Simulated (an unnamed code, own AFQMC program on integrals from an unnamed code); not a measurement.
# Ge+ (doublet): quantum Monte Carlo beside coupled cluster, cc-pVDZ

Aim: compute Ge+ (doublet) with auxiliary-field quantum Monte Carlo on the same integrals as coupled cluster, and set the energies side by side.

Method: cc-pVDZ, frozen cores; program: unnamed code, Gaussian basis, and an in-house AFQMC program on its integrals; all values are calculated.

Plan: Full CI; PBE (unrestricted); r2SCAN (unrestricted); PBE0 (unrestricted); B3LYP (unrestricted); wB97M-V (unrestricted); B2PLYP (unrestricted); CCSD(T) on UHF; Phaseless AFQMC, CISD trial on UHF; Phaseless AFQMC, single-determinant trial on UHF; Free-projection AFQMC, CISD trial on UHF.

5 further runs of the same task are left out: 5 that didn't finish.

## Step 1: The atom

A free atom, in its lowest state of this spin that the program finds. No spin-orbit coupling is included. The filled d shell of Ge may be among the frozen orbitals whatever the setting's name suggests; the logs give the count.

1 atom, charge 1, spin multiplicity 2.

## Step 2: Full CI

in.yaml

```yaml
crystal:
  periodic: [false, false, false]
  atoms:
    - {symbol: Ge, position_ang: [0.000000, 0.000000, 0.000000]}
basis:
  gaussian: {orbitals: cc-pVDZ}
total_charge: 1
magnetization: {spin_polarized: false, initial_magnetization: 1}
correlation: {method: fci, electrons: outside_noble_gas}
```

Launch:

```
$ dft run in.yaml --threads 1 --pin off --events-out ev --progress --plain --max-ram 1382MiB
```

The log of the run:

```text
Functional definition: HF
  name "HF"
  cite "Fock, Z. Phys. 61, 126 (1930) doi:10.1007/BF01340294"
  parent pbe
  exchange = exact_x
  correlation = 0
242 factors; integrals over basis functions are off by at most 3.4e-8 eV
mean field evaluation 1: about -56463.9406 eV, gradient 4.0e0 eV
mean field evaluation 2: about -56463.9412 eV, gradient 4.0e0 eV
mean field evaluation 4: about -56464.0272 eV, gradient 9.7e-2 eV
mean field evaluation 8: about -56464.0270 eV, gradient 1.0e-6 eV
mean field evaluation 16: about -56464.0270 eV, gradient 1.5e-6 eV
mean field evaluation 32: about -56464.0270 eV, gradient 2.8e-4 eV
mean field -56464.02696289 eV, -2075.0147181940 hartree, gradient 2.5e-6 eV, S^2 0.750000; 3 other end points of the search recorded, 0 dependent functions left out
14 core orbitals not correlated: weight in the atoms' cores, before any rotation towards them, 1.000 or more for the frozen orbitals, at most 0.000 for the correlated occupied ones
reference -56464.02696289 eV, -2075.0147181940 hartree; 2, 1 occupied and 11, 12 virtual orbitals, 242 factors
state -56465.40993231 eV, -2075.0655413829 hartree
Total energy: -56465.40993231 eV, -2075.0655413829 hartree
```

It took 0.3 s on 1 thread of Arm Neoverse V1, shared host.

From the report: 132 determinants, symmetry B3u.

## Step 3: PBE (unrestricted)

in.yaml

```yaml
crystal:
  periodic: [false, false, false]
  atoms:
    - {symbol: Ge, position_ang: [0.000000, 0.000000, 0.000000]}
basis:
  gaussian: {orbitals: cc-pVDZ}
total_charge: 1
magnetization: {spin_polarized: true, initial_magnetization: 1}
hamiltonian: {xc: {name: PBE}}
output: {orbitals: {seedname: orbitals}}
```

The command is unchanged.

The log of the run:

```text
Functional definition: PBE
  name "PBE"
  cite "Perdew, Burke & Ernzerhof, Phys. Rev. Lett. 77, 3865 (1996) doi:10.1103/PhysRevLett.77.3865"
  parent pbe
  parameter kappa = 0.804
  parameter beta = 0.06672455060314922
  exchange = pbe_x(kappa = kappa, mu = beta*pi^2/3)
  correlation = pbe_c(beta = beta)
303 factors; their error is unknown
mean field evaluation 1: about -56498.4167 eV, gradient 3.6e0 eV
mean field evaluation 2: about -56498.5216 eV, gradient 2.0e0 eV
mean field evaluation 4: about -56498.5388 eV, gradient 1.3e-2 eV
mean field evaluation 8: about -56498.5352 eV, gradient 5.0e-6 eV
mean field evaluation 16: about -56498.4598 eV, gradient 2.6e0 eV
mean field -56498.53522835 eV, -2076.2828735594 hartree, gradient 5.0e-6 eV, S^2 0.751888; 1 other end points of the search recorded, 0 dependent functions left out
reference -56498.53525446 eV, -2076.2828745186 hartree; 16, 15 occupied and 11, 12 virtual orbitals, 303 factors
Total energy: -56498.53525446 eV, -2076.2828745186 hartree
```

Run time: 0.54 s. Hardware: 1 thread of Arm Neoverse V1, shared host.

From the report: ⟨S²⟩ of the determinant 0.752 (pure doublet: 0.75).

## Step 4: r2SCAN (unrestricted)

in.yaml: that of step 3 with these lines changed.

```diff
@@ -8,3 +8,2 @@
 magnetization: {spin_polarized: true, initial_magnetization: 1}
-hamiltonian: {xc: {name: PBE}}
-output: {orbitals: {seedname: orbitals}}
+hamiltonian: {xc: {name: r2SCAN}}
```

Same command.

The log of the run:

```text
Functional definition: r2SCAN
  name "r2SCAN"
  cite "Furness, Kaplan, Ning, Perdew & Sun, J. Phys. Chem. Lett. 11, 8208 (2020) doi:10.1021/acs.jpclett.0c02405"
  cite "Furness, Kaplan, Ning, Perdew & Sun, J. Phys. Chem. Lett. 11, 9248 (2020) doi:10.1021/acs.jpclett.0c03077"
  parent r2scan
  parameter k0 = 0.174
  parameter k1 = 0.065
  parameter a1 = 4.9479
  exchange = r2scan_x(k0 = k0, k1 = k1, a1 = a1)
  correlation = r2scan_c
303 factors; their error is unknown
mean field evaluation 1: about -56506.4304 eV, gradient 3.6e0 eV
mean field evaluation 2: about -56506.5165 eV, gradient 1.7e0 eV
mean field evaluation 4: about -56506.5274 eV, gradient 1.8e-2 eV
mean field evaluation 8: about -56506.5256 eV, gradient 7.9e-5 eV
mean field evaluation 16: about -56506.5256 eV, gradient 5.1e-5 eV
mean field evaluation 32: about -56506.5256 eV, gradient 6.4e-5 eV
mean field -56506.52559673 eV, -2076.5765141813 hartree, gradient 5.0e-6 eV, S^2 0.754735; 2 other end points of the search recorded, 0 dependent functions left out
reference -56506.52560600 eV, -2076.5765145216 hartree; 16, 15 occupied and 11, 12 virtual orbitals, 303 factors
Total energy: -56506.52560600 eV, -2076.5765145216 hartree
```

It took 2 s on 1 thread of Arm Neoverse V1, shared host.

From the report: ⟨S²⟩ of the determinant 0.755 (pure doublet: 0.75).

## Step 5: PBE0 (unrestricted)

in.yaml: that of step 4 with these lines changed.

```diff
@@ -8,2 +8,3 @@
 magnetization: {spin_polarized: true, initial_magnetization: 1}
-hamiltonian: {xc: {name: r2SCAN}}
+hamiltonian: {xc: {name: PBE0}}
+output: {orbitals: {seedname: orbitals}}
```

The command is unchanged.

The log of the run:

```text
Functional definition: PBE0
  name "PBE0"
  cite "Adamo & Barone, J. Chem. Phys. 110, 6158 (1999) doi:10.1063/1.478522"
  cite "Perdew, Burke & Ernzerhof, Phys. Rev. Lett. 77, 3865 (1996) doi:10.1103/PhysRevLett.77.3865"
  parent pbe
  parameter a = 0.25
  parameter kappa = 0.804
  parameter beta = 0.06672455060314922
  exchange = (1 - a)*pbe_x(kappa = kappa, mu = beta*pi^2/3) + a*exact_x
  correlation = pbe_c(beta = beta)
193 factors; integrals over basis functions are off by at most 7.6e-5 eV
mean field evaluation 1: about -56499.8898 eV, gradient 3.4e0 eV
mean field evaluation 2: about -56499.9595 eV, gradient 1.4e0 eV
mean field evaluation 4: about -56499.9656 eV, gradient 1.3e-1 eV
mean field evaluation 8: about -56499.9658 eV, gradient 2.8e-5 eV
mean field -56499.96579980 eV, -2076.3354460904 hartree, gradient 2.8e-5 eV, S^2 0.752998; 0 other end points of the search recorded, 0 dependent functions left out
reference -56499.96581927 eV, -2076.3354468059 hartree; 16, 15 occupied and 11, 12 virtual orbitals, 193 factors
Total energy: -56499.96581927 eV, -2076.3354468059 hartree
```

Run time: 0.39 s. Hardware: 1 thread of Arm Neoverse V1, shared host.

From the report: ⟨S²⟩ of the determinant 0.753 (pure doublet: 0.75).

## Step 6: B3LYP (unrestricted)

in.yaml: that of step 5 with these lines changed.

```diff
@@ -8,3 +8,2 @@
 magnetization: {spin_polarized: true, initial_magnetization: 1}
-hamiltonian: {xc: {name: PBE0}}
-output: {orbitals: {seedname: orbitals}}
+hamiltonian: {xc: {name: B3LYP}}
```

Launched as before.

The log of the run:

```text
Functional definition: B3LYP
  name "B3LYP"
  cite "Stephens, Devlin, Chabalowski & Frisch, J. Phys. Chem. 98, 11623 (1994) doi:10.1021/j100096a001"
  cite "Becke, Phys. Rev. A 38, 3098 (1988) doi:10.1103/PhysRevA.38.3098"
  cite "Lee, Yang & Parr, Phys. Rev. B 37, 785 (1988) doi:10.1103/PhysRevB.37.785"
  cite "Vosko, Wilk & Nusair, Can. J. Phys. 58, 1200 (1980) doi:10.1139/p80-159"
  parameter a0 = 0.2
  parameter ax = 0.72
  parameter ac = 0.81
  exchange = (1 - a0 - ax)*slater_x + ax*b88_x + a0*exact_x
  correlation = (1 - ac)*vwn_rpa_c + ac*lyp_c
193 factors; integrals over basis functions are off by at most 7.6e-5 eV
mean field evaluation 1: about -56508.3584 eV, gradient 3.5e0 eV
mean field evaluation 2: about -56508.4408 eV, gradient 1.6e0 eV
mean field evaluation 4: about -56508.4509 eV, gradient 9.2e-2 eV
mean field evaluation 8: about -56508.4497 eV, gradient 2.6e-4 eV
mean field evaluation 16: about -56508.4497 eV, gradient 3.4e-5 eV
mean field evaluation 32: about -56508.4497 eV, gradient 6.4e-2 eV
mean field -56508.44971593 eV, -2076.6472242576 hartree, gradient 2.4e-5 eV, S^2 0.752033; 2 other end points of the search recorded, 0 dependent functions left out
reference -56508.44986884 eV, -2076.6472298767 hartree; 16, 15 occupied and 11, 12 virtual orbitals, 193 factors
Total energy: -56508.44986884 eV, -2076.6472298767 hartree
```

Run time: 0.87 s. Hardware: 1 thread of Arm Neoverse V1, shared host.

From the report: ⟨S²⟩ of the determinant 0.752 (pure doublet: 0.75).

## Step 7: wB97M-V (unrestricted)

in.yaml: that of step 6 with these lines changed.

```diff
@@ -8,2 +8,3 @@
 magnetization: {spin_polarized: true, initial_magnetization: 1}
-hamiltonian: {xc: {name: B3LYP}}
+hamiltonian: {xc: {name: wB97M-V}}
+output: {orbitals: {seedname: orbitals}}
```

The command is unchanged.

The log of the run:

```text
Functional definition: wB97M-V
  name "wB97M-V"
  cite "Mardirossian & Head-Gordon, J. Chem. Phys. 144, 214110 (2016) doi:10.1063/1.4952647"
  cite "Becke, J. Chem. Phys. 107, 8554 (1997) doi:10.1063/1.475007"
  cite "Vydrov & Van Voorhis, J. Chem. Phys. 133, 244103 (2010) doi:10.1063/1.3521275"
  # Of w^i u^j: cxij and so on, Table III.
  parameter omega = 0.3/bohr
  parameter cx = 0.15
  parameter cx01 = 1.007
  parameter cx10 = 0.259
  parameter css00 = 0.443
  parameter css04 = -1.437
  parameter css10 = -4.535
  parameter css20 = -3.390
  parameter css43 = 4.278
  parameter cos00 = 1.000
  parameter cos10 = 1.358
  parameter cos20 = 2.924
  parameter cos21 = -8.812
  parameter cos60 = -1.390
  parameter cos61 = 9.142
  parameter b = 6.0
  parameter c = 0.01
  gx(w, u) = 1 - cx + cx01*u + cx10*w
  gss(w, u) = css00 + css04*u^4 + css10*w + css20*w^2 + css43*w^4*u^3
  gos(w, u) = cos00 + cos10*w + (cos20 + cos21*u)*w^2 + (cos60 + cos61*u)*w^6
  exchange = spin_sum(e_x_unif_sr(omega)*gx(b97_w, b97_u_x)) + cx*exact_x_sr(omega) + exact_x_lr(omega)
  correlation = spin_sum(e_c_pw_mod_same_spin*gss(b97_w, b97_u_same))
      + integral(e_c_pw_mod_opposite_spin*gos(b97_w_opposite, b97_u_opposite)) + vv10(b, c)
193 factors; integrals over basis functions are off by at most 7.6e-5 eV
55 factors; integrals over basis functions are off by at most 5.2e-5 eV
mean field evaluation 1: about -56504.2233 eV, gradient 3.0e0 eV
mean field evaluation 2: about -56504.2720 eV, gradient 7.9e-1 eV
mean field evaluation 4: about -56504.2761 eV, gradient 1.3e-2 eV
mean field evaluation 8: about -56504.2747 eV, gradient 2.3e-4 eV
mean field -56504.27473278 eV, -2076.4937964565 hartree, gradient 2.8e-5 eV, S^2 0.752157; 0 other end points of the search recorded, 0 dependent functions left out
reference -56504.27475803 eV, -2076.4937973846 hartree; 16, 15 occupied and 11, 12 virtual orbitals, 193 factors
Total energy: -56504.27475803 eV, -2076.4937973846 hartree
```

Run time: 1.6 s. Hardware: 1 thread of Arm Neoverse V1, shared host.

From the report: ⟨S²⟩ of the determinant 0.752 (pure doublet: 0.75).

## Step 8: B2PLYP (unrestricted)

in.yaml: that of step 7 with these lines changed.

```diff
@@ -8,3 +8,3 @@
 magnetization: {spin_polarized: true, initial_magnetization: 1}
-hamiltonian: {xc: {name: wB97M-V}}
-output: {orbitals: {seedname: orbitals}}
+hamiltonian: {xc: {name: B2PLYP}}
+correlation: {electrons: outside_noble_gas}
```

The command is unchanged.

The log of the run:

```text
Functional definition: B2PLYP
  name "B2PLYP"
  cite "Grimme, J. Chem. Phys. 124, 034108 (2006) doi:10.1063/1.2148954"
  cite "Becke, Phys. Rev. A 38, 3098 (1988) doi:10.1103/PhysRevA.38.3098"
  cite "Lee, Yang & Parr, Phys. Rev. B 37, 785 (1988) doi:10.1103/PhysRevB.37.785"
  parameter a = 0.53
  parameter c = 0.27
  exchange = (1 - a)*b88_x + a*exact_x
  correlation = (1 - c)*lyp_c + c*(mp2_os + mp2_ss)
193 factors; integrals over basis functions are off by at most 7.6e-5 eV
mean field evaluation 1: about -56495.6958 eV, gradient 3.5e0 eV
mean field evaluation 2: about -56495.6950 eV, gradient 3.5e0 eV
mean field evaluation 4: about -56495.7689 eV, gradient 1.9e-1 eV
mean field evaluation 8: about -56495.7693 eV, gradient 6.8e-5 eV
mean field -56495.76928936 eV, -2076.1812271761 hartree, gradient 4.5e-6 eV, S^2 0.754119; 0 other end points of the search recorded, 0 dependent functions left out
14 core orbitals not correlated: weight in the atoms' cores, before any rotation towards them, 1.000 or more for the frozen orbitals, at most 0.000 for the correlated occupied ones
reference -56495.76938574 eV, -2076.1812307181 hartree; 2, 1 occupied and 11, 12 virtual orbitals, 193 factors
second order -1.10367378 eV of doubles, -0.00000000 eV of singles
Total energy: -56496.06737766 eV, -2076.1921817192 hartree
```

Wall time 0.45 s (1 thread of Arm Neoverse V1, shared host).

From the report: ⟨S²⟩ of the determinant 0.754 (pure doublet: 0.75).

(Part 1 of 2 ends here.)
